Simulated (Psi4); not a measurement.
**SVWN5/cc-pVDZ run of AsF3 (SMILES F[As](F)F)**

What is the energy change on altering one bond length of AsF3 at SVWN5/cc-pVDZ? 

Program for the calculation: Psi4 1.11.

10 further runs of the same task are left out: 10 that didn't finish.

**Experimental background.**

NIST CCCBDB quotes, for the gas: dipole moment 2.59 D.

The runs below are set against these values where they give the same quantity.

## (1) The system as given

The species is AsF3 (4 atoms), meant as a singlet with charge 0. SMILES: `F[As](F)F`. The coordinates come from a PBE0-D4/def2-TZVP relaxation.

Bond lengths: F1–As2 1.715 Å, As2–F3 1.715 Å, As2–F4 1.715 Å. Angles: F1–As2–F3 95.9°, F1–As2–F4 95.9°, F3–As2–F4 95.9°.

## (2) The energy at SVWN5/cc-pVDZ

Input file asf3.xyz:

```xyz
4
AsF3
F     -0.445870     0.395590     1.362650
As    -0.461950    -0.457240    -0.125630
F      1.203970    -0.865930    -0.112740
F     -0.296160     0.927580    -1.124280
```

Input file job.py:

```python
import psi4

psi4.set_memory('2200 MB')
psi4.set_num_threads(1)
psi4.core.set_output_file('output.dat', False)

with open('asf3.xyz') as f:
    atoms = ''.join(f.readlines()[2:])
mol = psi4.geometry('0 1\n' + atoms + 'symmetry c1\nno_reorient\nno_com')

options = {'basis': 'cc-pVDZ', 'puream': True, 'e_convergence': 1e-09, 'd_convergence': 1e-08, 'scf_type': 'pk', 'dft_radial_points': 99, 'dft_spherical_points': 590}
psi4.set_options(options)

result, w = psi4.energy('scf', dft_functional={"name": "SVWN5", "x_functionals": {"LDA_X": {}}, "c_functionals": {"LDA_C_VWN": {}}}, molecule=mol, return_wfn=True)
psi4.oeprop(w, 'QUADRUPOLE', 'MULLIKEN_CHARGES', 'DIPOLE')
print(f'scf energy: {result:.10f} Eh')
for k, v in sorted(psi4.core.scalar_variables().items()):
    print(f'{k:45s} {v:18.10f}')
```

On the command line:

```
$ python job.py
```

output.dat:

```text
[...]
  Running in c1 symmetry.
[...]
  Nuclear repulsion =  325.340009706749868
[...]
  Multiplicity = 1
[...]
  Nalpha       = 30
  Nbeta        = 30
[...]
    Number of basis functions: 69
[...]
   @RKS iter   1: -2529.96039679747764   -2.86894e+00   1.42334e-02 DIIS/ADIIS
[...]
   @RKS iter  10: -2530.28684803634405   -7.27596e-12   2.23421e-09 DIIS
[...]
    Orbital Energies [Eh]
    ---------------------
    Doubly Occupied:
       1A   -423.479282     2A    -53.243474     3A    -47.685467
       4A    -47.685467     5A    -47.683793     6A    -24.108200
       7A    -24.108157     8A    -24.108153     9A     -6.825882
      10A     -4.949042    11A     -4.949042    12A     -4.942457
      13A     -1.640458    14A     -1.640458    15A     -1.634680
      16A     -1.634680    17A     -1.631480    18A     -1.115196
      19A     -1.069645    20A     -1.069639    21A     -0.600903
      22A     -0.457383    23A     -0.457380    24A     -0.424644
      25A     -0.383693    26A     -0.383690    27A     -0.357613
      28A     -0.357609    29A     -0.348955    30A     -0.301680
[...]
  @RKS Final Energy: -2530.28684803634405
   => Energetics <=
    Nuclear Repulsion Energy =            325.3400097067498677
    One-Electron Energy =               -4178.6923812486184033
    Two-Electron Energy =                1432.3667236206888447
    DFT Exchange-Correlation Energy =    -109.3012001151644199
    Empirical Dispersion Energy =           0.0000000000000000
    VV10 Nonlocal Energy =                  0.0000000000000000
    Total Energy =                      -2530.2868480363440540
[...]
 Multipole Moments:
 ------------------------------------------------------------------------------------
     Multipole            Electronic (a.u.)      Nuclear  (a.u.)        Total (a.u.)
 ------------------------------------------------------------------------------------
 L = 1.  Multiply by 2.5417464519 to convert [e a0] to [Debye]
 Dipole X            :         20.3472727          -20.9511857           -0.6039130
 Dipole Y            :         20.1396138          -20.7374010           -0.5977872
 Dipole Z            :          5.5334870           -5.6977510           -0.1642640
 Magnitude           :                                                    0.8654727
 L = 2.  Multiply by 1.3450342976 to convert [e a0^2] to [Debye ang]
 Quadrupole XX       :       -104.0868354           80.9439643          -23.1428711
 Quadrupole XY       :         24.3041078          -23.1137219            1.1903859
[...]
  Mulliken Charges: (a.u.)
   Center  Symbol    Alpha    Beta     Spin     Total
       1     F     4.64082  4.64082  0.00000 -0.28164
       2    AS    16.07755 16.07755  0.00000  0.84490
       3     F     4.64081  4.64081  0.00000 -0.28163
       4     F     4.64082  4.64082  0.00000 -0.28163
   Total alpha = 30.00000, Total beta = 30.00000, Total charge = -0.00000
```

On the terminal:

```text
scf energy: -2530.2868480363 Eh
CURRENT ENERGY                                  -2530.2868480363
CURRENT REFERENCE ENERGY                        -2530.2868480363
DD SOLVATION ENERGY                                 0.0000000000
DFT FUNCTIONAL TOTAL ENERGY                     -2530.2868480363
DFT TOTAL ENERGY                                -2530.2868480363
DFT VV10 ENERGY                                     0.0000000000
DFT XC ENERGY                                    -109.3012001152
GRID ELECTRONS ALPHA                               30.0000006742
GRID ELECTRONS BETA                                30.0000006742
GRID ELECTRONS TOTAL                               60.0000013484
NUCLEAR REPULSION ENERGY                          325.3400097067
ONE-ELECTRON ENERGY                             -4178.6923812486
PCM POLARIZATION ENERGY                             0.0000000000
PE ENERGY                                           0.0000000000
SCF ITERATION ENERGY                            -2530.2868480363
SCF ITERATIONS                                     10.0000000000
SCF TOTAL ENERGY                                -2530.2868480363
TWO-ELECTRON ENERGY                              1432.3667236207
XC GRID RADIAL POINTS                              99.0000000000
XC GRID SPHERICAL POINTS                          590.0000000000
XC GRID TOTAL POINTS                           223124.0000000000
```

It took 45 s on 1 thread of Intel Xeon at 2.50GHz (Skylake/Cascade Lake), shared host; peak memory 0.55 GiB.

## (3) The distorted shape: energy and gradient at SVWN5/cc-pVDZ

Input file input.inp:

```
memory 2.2 GB

molecule {
  0 1
  F     -0.83801417     0.98930375     2.99690910
  As    -0.87295898    -0.86405837    -0.23740629
  F      2.27517356    -1.63637054    -0.21304772
  F     -0.55966129     1.75287216    -2.12458129
  units au
  symmetry c1
  no_reorient
  no_com
}

set basis cc-pVDZ
set puream true
set e_convergence 1e-09
set d_convergence 1e-08
set scf_type pk
set dft_radial_points 99
set dft_spherical_points 590

E, wfn = gradient('scf', dft_functional={"name": "SVWN5", "x_functionals": {"LDA_X": {}}, "c_functionals": {"LDA_C_VWN": {}}}, return_wfn=True)
oeprop(wfn, 'DIPOLE', 'LOWDIN_CHARGES', 'MULLIKEN_CHARGES')
print_variables()
```

On the command line:

```
$ psi4 -n 1 input.inp input.out
```

input.out:

```text
[...]
  Running in c1 symmetry.
[...]
  Nuclear repulsion =  310.979711829064627
[...]
  Multiplicity = 1
[...]
  Nalpha       = 30
  Nbeta        = 30
[...]
    Number of basis functions: 69
[...]
   @RKS iter   1: -2529.94535793585237   -3.06812e+00   1.41765e-02 ADIIS/DIIS
[...]
   @RKS iter  13: -2530.26818884823115   -5.45697e-12   7.69590e-10 DIIS
[...]
  @RKS Final Energy: -2530.26818884823115
   => Energetics <=
    Nuclear Repulsion Energy =            310.9797118290646267
    One-Electron Energy =               -4149.8826698236898665
    Two-Electron Energy =                1417.8511786755550474
    DFT Exchange-Correlation Energy =    -109.2164095291607566
    Empirical Dispersion Energy =           0.0000000000000000
    VV10 Nonlocal Energy =                  0.0000000000000000
    Total Energy =                      -2530.2681888482311479
[...]
  -Total Gradient:
     Atom            X                  Y                   Z
    ------   -----------------  -----------------  -----------------
       1        0.001291565431     0.036028932081     0.061966468984
       2        0.010105792775    -0.030556731500    -0.069156324498
       3       -0.010948335453     0.003663011870     0.000003516431
       4       -0.000320133488    -0.009038726823     0.007166204231
[...]
 Multipole Moments:
 ------------------------------------------------------------------------------------
     Multipole            Electronic (a.u.)      Nuclear  (a.u.)        Total (a.u.)
 ------------------------------------------------------------------------------------
 L = 1.  Multiply by 2.5417464519 to convert [e a0] to [Debye]
 Dipole X            :         20.3325691          -20.9101634           -0.5775943
 Dipole Y            :         17.7557559          -18.5616779           -0.8059220
 Dipole Z            :          1.3285546           -1.9008868           -0.5723321
 Magnitude           :                                                    1.1448535
[...]
  Mulliken Charges: (a.u.)
   Center  Symbol    Alpha    Beta     Spin     Total
       1     F     4.67641  4.67641  0.00000 -0.35283
       2    AS    16.05770 16.05770  0.00000  0.88460
       3     F     4.63294  4.63294  0.00000 -0.26588
       4     F     4.63294  4.63294  0.00000 -0.26588
   Total alpha = 30.00000, Total beta = 30.00000, Total charge =  0.00000
  Lowdin Charges: (a.u.)
   Center  Symbol    Alpha    Beta     Spin     Total
       1     F     4.64305  4.64305  0.00000 -0.28609
       2    AS    16.20196 16.20196  0.00000  0.59608
[...]
```

Wall time 1.8 min (1 thread of Intel Xeon at 2.50GHz (Skylake/Cascade Lake), shared host); peak memory 0.54 GiB.

## (4) Outcome

Level: SVWN5/cc-pVDZ.

| quantity | value |
| --- | --- |
| first shape: total energy | -2530.28685 Eh |
| first shape: dipole moment | 2.20 D |
| first shape: HOMO energy | -8.21 eV |
| first shape: LUMO energy | -1.65 eV |
| first shape: HOMO–LUMO gap | 6.56 eV |
| distorted shape: total energy | -2530.26819 Eh |
| distorted shape: dipole moment | 2.91 D |
| distorted shape: HOMO energy | -8.18 eV |
| distorted shape: LUMO energy | -2.79 eV |
| distorted shape: HOMO–LUMO gap | 5.39 eV |
| distorted shape: largest force on an atom | 3.922 eV/Å |
| energy change with the F1–As2 bond stretched from 1.715 to 1.973 Å | 0.508 eV |

**Reading.** With the F1–As2 bond stretched from 1.715 to 1.973 Å the energy rises by 0.51 eV (11.7 kcal/mol). The first shape isn't relaxed at this level, so the change isn't measured from a minimum. Mulliken charges (first shape) run from -0.28 on F1 to +0.84 on As2. Experiment gives 2.59 D for the dipole moment (NIST CCCBDB), so the computed value is 0.39 D (15 %) too low. Mulliken charges (distorted shape) run from -0.35 on F1 to +0.88 on As2.
